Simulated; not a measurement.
# TiAs under changes of volume

One of the cells (17.663 Å³/atom); the others are scaled copies at fixed shape and fractional positions:

```
As Ti
1.0
     3.68019    0.00000    0.00000
    -1.84009    3.18714    0.00000
     0.00000    0.00000    6.02367
As Ti
2 2
Direct
  0.33333 0.66667 0.25000
  0.66667 0.33333 0.75000
  0.00000 0.00000 0.00000
  0.00000 0.00000 0.50000
```

The cell is a database's computed one.

- Program: an electronic-structure code
- Functional: PBEsol
- Potentials or basis: all-electron LAPW, scalar-relativistic
- Basis error allowed: 0.002 eV/atom
- k mesh: 8 × 8 × 5
- Occupations: fermi-dirac, width 0.05 eV
- Spin: no spin polarisation

```csv
volume (Å³/atom),energy over the lowest point (meV/atom),pressure (GPa)
16.603,?,?
16.957,0.40,1.6
17.310,0.00,-1.1
17.663,5.22,-3.5
18.017,15.50,-5.7
18.370,30.28,-7.6
18.723,49.08,-9.4
```

Task: What does the run at 16.603 Å³/atom give?

Result: Energy over the lowest point 7.05 meV/atom; pressure 4.6 GPa.

Worked out: A Birch-Murnaghan fit of order 3 (a polynomial in V^(-2/3)) to the other rows has its minimum at 17.16 Å³/atom with B0 = V·E''(V) = 130 GPa and B' = 4.4 at fixed shape and positions, which overstates the stiffness. It gives 7.11 meV/atom at 16.603 Å³/atom, against the run's 7.05, and -dE/dV = 4.6 GPa, against 4.6.

Energies are extrapolated to zero smearing.

Run times: 7 timed runs behind this (PBEsol single point; inputs of 4 atoms) took 14 to 16 s of wall time each (median 15 s), on 2 threads of Arm Neoverse V1. Launch command: `dft run input.yaml --threads 2 --pin off --max-ram 6144MiB --backend cpu --events-out ev --progress --plain --runs-dir out`. The hosts were shared with other jobs. The program was a development build.
